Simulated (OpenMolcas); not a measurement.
# W²⁺ among point charges: CASSCF levels and susceptibility, part 2 of 2

How does a field of 5 point charges split the states of W²⁺, and what χT follows?

OpenMolcas 26.06; ANO-RCC-VDZP, DKH2, active space 4 electrons in 5 orbitals (5d), orbitals: per spin and parity. Surroundings: 5 point charges of -1.5 e arranged as a square pyramid (C4v), 1.87 Å from the ion, with the axial distance 1.964 Å. The active orbitals were held to one l.

### Step 6. RASSI: spin-orbit coupling between the states

File a.inp:

```
&RASSI
NrOfJobIphs=3 5 45 50
1 2 3 4 5
1 2 3 4 5 6 7 8 9 10 11 12 13 14 15 16 17 18 19 20 21 22 23 24 25 26 27
28 29 30 31 32 33 34 35 36 37 38 39 40 41 42 43 44 45
1 2 3 4 5 6 7 8 9 10 11 12 13 14 15 16 17 18 19 20 21 22 23 24 25 26 27
28 29 30 31 32 33 34 35 36 37 38 39 40 41 42 43 44 45 46 47 48 49 50
IphNames
JOB001
JOB002
JOB003
EJob
SpinOrbit
DIPRint=1.0
SOCoupling=1000.0
Subsets=2
Property=9
'ANGMOM' 1 'ANGMOM' 2 'ANGMOM' 3 'MLTPL  1' 1 'MLTPL  1' 2 'MLTPL  1' 3
'AMFI' 1 'AMFI' 2 'AMFI' 3
SOProperty=3
'ANGMOM' 1 'ANGMOM' 2 'ANGMOM' 3
```

Standard output:

```text
SPIN-FREE ENERGIES:
  (Shifted by EMIN (a.u.) =     -16130.9671318455)

 SF State       Relative EMIN(au)   Rel lowest level(eV)    D:o, cm**(-1)      L_eff

     1             0.0000000000        0.0000000000              0.0000         2.0
     6             0.0152369734        0.4146191687           3344.1291         3.8
     7             0.0152369734        0.4146191687           3344.1291         3.8
    51             0.0196010110        0.5333706820           4301.9247         4.4
    52             0.0471945822        1.2842300060          10358.0135         4.8
    53             0.0471945822        1.2842300060          10358.0135         4.8
     8             0.0569157259        1.5487558015          12491.5580         4.3
     9             0.0633643067        1.7242306237          13906.8579         3.1
    10             0.0633643067        1.7242306237          13906.8579         3.1
    11             0.0648035382        1.7633941076          14222.7327         4.5
    12             0.0724308528        1.9709439107          15896.7347         3.2
    13             0.0727052366        1.9784102757          15956.9550         4.0
    14             0.0833375533        2.2677303514          18290.4788         2.9
    54             0.0867783963        2.3613604593          19045.6565         5.5
    55             0.0884732713        2.4074803588          19417.6386         4.5
    56             0.0920092295        2.5036986808          20193.6917         4.4
    57             0.0920092295        2.5036986808          20193.6917         4.4
     2             0.0930823573        2.5328999779          20429.2161         2.0
    58             0.0942862713        2.5656601469          20693.4446         4.2
    15             0.0999163276        2.7188617837          21929.0992         3.4
     3             0.1001495439        2.7252079207          21980.2842         2.0
    59             0.1116490849        3.0381263719          24504.1417         3.9
    16             0.1131048996        3.0777411080          24823.6561         3.8
    17             0.1131049003        3.0777411270          24823.6563         3.8
    60             0.1145650774        3.1174745727          25144.1281         4.1
    18             0.1235533159        3.3620569996          27116.8185         3.4
    19             0.1235533165        3.3620570174          27116.8186         3.4
    61             0.1312458084        3.5713803843          28805.1254         4.1
    62             0.1414551523        3.8491907855          31045.8174         3.6
    20             0.1423693317        3.8740668734          31246.4566         3.7
    63             0.1453068123        3.9539997934          31891.1591         5.0
    64             0.1453068123        3.9539997934          31891.1591         5.0
    21             0.1482350893        4.0336822704          32533.8416         3.8
    22             0.1482350893        4.0336822704          32533.8416         3.8
     4             0.1492876851        4.0623248609          32764.8597         2.0
     5             0.1492876851        4.0623248609          32764.8597         2.0
    23             0.1567795411        4.2661886476          34409.1320         4.6
    24             0.1617100061        4.4003534365          35491.2440         3.6
    25             0.1617152899        4.4004972146          35492.4036         4.7
    65             0.1631145232        4.4385722928          35799.4998         3.8
Eigenvalues of complex Hamiltonian:
   -----------------------------------
  (Shifted by EMIN (a.u.) =     -16130.9671318455)

 SO State       Relative EMIN(au)   Rel lowest level(eV)    D:o, cm**(-1)     J-value

     1            -0.0147280415        0.0000000000              0.0000         2.3
     2            -0.0115163704        0.0873940240            704.8803         2.0
     3            -0.0067447037        0.2172376887           1752.1401         2.3
     4            -0.0067447035        0.2172376938           1752.1402         2.3
     5            -0.0044647010        0.2792797223           2252.5429         2.4
     6             0.0070883746        0.5936549247           4788.1499         3.2
     7             0.0142401011        0.7882633188           6357.7724         3.1
     8             0.0142401013        0.7882633225           6357.7725         3.1
     9             0.0145144011        0.7957273997           6417.9743         3.5
    10             0.0160378605        0.8371828431           6752.3350         3.0
    11             0.0173396980        0.8726076471           7038.0553         3.2
    12             0.0221550067        1.0036388709           8094.8934         3.8
    13             0.0368805882        1.4043423567          11326.7850         4.1
    14             0.0368805883        1.4043423595          11326.7850         4.1
    15             0.0504827381        1.7744757116          14312.1118         3.0
    16             0.0540050378        1.8703223698          15085.1673         3.2
    17             0.0540050377        1.8703223676          15085.1672         3.2
    18             0.0541357137        1.8738782411          15113.8473         3.2
    19             0.0553742343        1.9075801029          15385.6711         2.9
    20             0.0597430342        2.0264612063          16344.5119         3.4
    21             0.0597430343        2.0264612073          16344.5119         3.4
    22             0.0621991737        2.0932961673          16883.5722         3.7
    23             0.0621991739        2.0932961714          16883.5722         3.7
    24             0.0630585256        2.1166803228          17072.1781         2.7
    25             0.0632375695        2.1215523549          17111.4737         4.2
    26             0.0652415622        2.1760837738          17551.2993         2.9
    27             0.0680316574        2.2520061339          18163.6544         3.6
    28             0.0684404456        2.2631298263          18253.3730         2.8
    29             0.0684404456        2.2631298252          18253.3730         2.8
    30             0.0703538746        2.3151968824          18673.3222         3.4
    31             0.0703538749        2.3151968894          18673.3222         3.4
    32             0.0718794368        2.3567095449          19008.1444         3.5
    33             0.0756378512        2.4589812096          19833.0210         2.3
    34             0.0779804501        2.5227265728          20347.1620         2.6
    35             0.0779804500        2.5227265717          20347.1620         2.6
    36             0.0817904862        2.6264029387          21183.3683         4.7
    37             0.0838517030        2.6824915029          21635.7531         2.7
    38             0.0885542898        2.8104554097          22667.8516         3.7
    39             0.0885542898        2.8104554090          22667.8516         3.7
    40             0.0887967825        2.8170539733          22721.0726         2.9
    41             0.0898648532        2.8461176568          22955.4870         2.3
Weights of the five most important spin-orbit-free states for each spin-orbit state.

 SO State  Total energy (au)           Spin-free states, spin, and weights
 -------------------------------------------------------------------------------------------------------
    1        -0.014728       1 2.0  0.5226    6 1.0  0.1774    7 1.0  0.1774   51 0.0  0.0611   12 1.0  0.0111
    2        -0.011516       1 2.0  0.6945    6 1.0  0.1376    7 1.0  0.1376    3 2.0  0.0112   17 1.0  0.0033
    3        -0.006745       1 2.0  0.7956    6 1.0  0.1784   18 1.0  0.0043   12 1.0  0.0034    3 2.0  0.0030
    4        -0.006745       1 2.0  0.7956    7 1.0  0.1784   19 1.0  0.0043   12 1.0  0.0034    3 2.0  0.0030
    5        -0.004465       1 2.0  0.8928    7 1.0  0.0455    6 1.0  0.0455   30 1.0  0.0026   15 1.0  0.0025
    6         0.007088       1 2.0  0.3793   51 0.0  0.3711    7 1.0  0.1015    6 1.0  0.1015    9 1.0  0.0094
    7         0.014240       7 1.0  0.7360    1 2.0  0.1787   52 0.0  0.0193   12 1.0  0.0183   15 1.0  0.0089
    8         0.014240       6 1.0  0.7360    1 2.0  0.1787   53 0.0  0.0193   12 1.0  0.0183   15 1.0  0.0089
    9         0.014514       7 1.0  0.4730    6 1.0  0.4730   55 0.0  0.0199    2 2.0  0.0082   16 1.0  0.0055
   10         0.016038       6 1.0  0.3467    7 1.0  0.3467    1 2.0  0.2718   13 1.0  0.0101   19 1.0  0.0048
   11         0.017340       7 1.0  0.4319    6 1.0  0.4319    1 2.0  0.0859   15 1.0  0.0212    2 2.0  0.0078
   12         0.022155      51 0.0  0.4569    6 1.0  0.1705    7 1.0  0.1705    1 2.0  0.0653    9 1.0  0.0376
```

These steps: 21 s of run time, 1 thread of Intel Xeon 6975P-C (Granite Rapids), shared host.

States without spin-orbit coupling:

| state | degeneracy | E (cm-1) | free-ion L (%) |
| --- | --- | --- | --- |
| quintet | 1 | 0 | D (100) |
| triplet | 2 | 3344 | H (39) |
| singlet | 1 | 4302 | I (42) |
| singlet | 2 | 10358 | I (45) |
| triplet | 1 | 12492 | H (63) |
| triplet | 2 | 13907 | F (40) |
| triplet | 1 | 14223 | H (65) |
| triplet | 1 | 15897 | G (48) |
| triplet | 1 | 15957 | G (52) |
| triplet | 1 | 18290 | F (40) |
| singlet | 1 | 19046 | I (81) |
| singlet | 1 | 19418 | G (69) |
| singlet | 2 | 20194 | G (41) |
| quintet | 1 | 20429 | D (100) |
| singlet | 1 | 20693 | I (37) |
| triplet | 1 | 21929 | F (62) |
| quintet | 1 | 21980 | D (100) |
| singlet | 1 | 24504 | D (48) |
| triplet | 2 | 24824 | H (46) |
| singlet | 1 | 25144 | G (46) |
| triplet | 2 | 27117 | F (46) |
| singlet | 1 | 28805 | F (33) |
| singlet | 1 | 31046 | D (45) |
| triplet | 1 | 31246 | H (41) |

With spin-orbit coupling:

```
E (cm-1)  Degeneracy  2S+1               g
     0.0           1     5                
   704.9           1     5                
    1752           2     5  0.00 0.00 3.16
    2253           1     5                
    4788           1     5                
    6358           2     3  0.00 0.00 2.37
    6418           1     3                
    6752           1     3                
    7038           1     3                
    8095           1     1                
   11327           2     1  0.00 0.00 1.10
   14312           1     3                
   15085           2     3  0.00 0.00 3.00
   15114           1     3                
   15386           1     3                
   16345           2     3  0.00 0.00 0.33
   16884           2     3  0.00 0.00 1.68
   17072           1     3                
   17111           1     3                
   17551           1     3                
   18164           1     3                
   18253           2     3  0.00 0.00 2.50
   18673           2     3  0.00 0.00 2.52
   19008           1     3
```

The table of states holds 24 of 76 computed; the rest, higher up, is left out. Principal g values are given for doublets only; a zero marks a field direction without first-order Zeeman splitting.

Powder χT (cm³ K/mol): 0.01 at 2 K, 0.01 at 5 K, 0.03 at 10 K, 0.05 at 20 K, 0.14 at 50 K, 0.27 at 100 K, 0.41 at 150 K, 0.54 at 200 K, 0.67 at 250 K, 0.79 at 300 K.

Orbitals of the lowest block (energies include the constant potential of the surroundings):

| shell | space | energy (hartree) | mean occupation | ⟨r²⟩ (bohr²) |
| --- | --- | --- | --- | --- |
| 1s | inactive | -2562.1710 | 2.000 | 0.000431 |
| 2s | inactive | -446.5144 | 2.000 | 0.00704 |
| 2p | inactive | -391.8539 | 6.000 | 0.00582 |
| 3s | inactive | -104.0196 | 2.000 | 0.0460 |
| 3p | inactive | -87.4306 | 6.000 | 0.0466 |
| 3d | inactive | -67.5568 | 10.000 | 0.0390 |
| 4s | inactive | -21.5053 | 2.000 | 0.229 |
| 4p | inactive | -15.9345 | 6.000 | 0.259 |
| 4d | inactive | -8.5849 | 10.000 | 0.303 |
| 4f | inactive | -0.4029 | 14.000 | 0.448 |
| 5s | inactive | -1.9990 | 2.000 | 1.32 |
| 5p | inactive | -0.4989 | 6.000 | 1.77 |
| 5d | RAS2 |  | 4.000 | 4.83 |

### Step 7. Summary of results

What follows sums up all 2 parts.

| quantity | value |
| --- | --- |
| method | CASSCF |
| spin-free ground state | quintet, 1-fold in its orbital part |
| first state of the same spin within the active space | quintet at 20400 cm⁻¹ |
| lowest level | 1-fold |
| next level | 704.9 cm⁻¹ |
| χT at 300 K | 0.79 cm³ K/mol |
| effective moment at 300 K | 2.51 μB |

What this shows: The spin-free ground state (quintet) comes to 100 % from free-ion D terms and keeps the highest spin of the shell. χT at 300 K is 0.79, against 3.01 cm³ K/mol for the spin alone, so spin-orbit coupling lowers it. An active space of the d shell alone favours high spin; real ions in strong fields can be low spin. The field of point charges can differ much from that of real complexes. With metal d orbitals alone active, the gaps between spin states are rough; where two lie within a few thousand cm-1, their order is open. This is an electrostatic model: the charges have no orbitals.
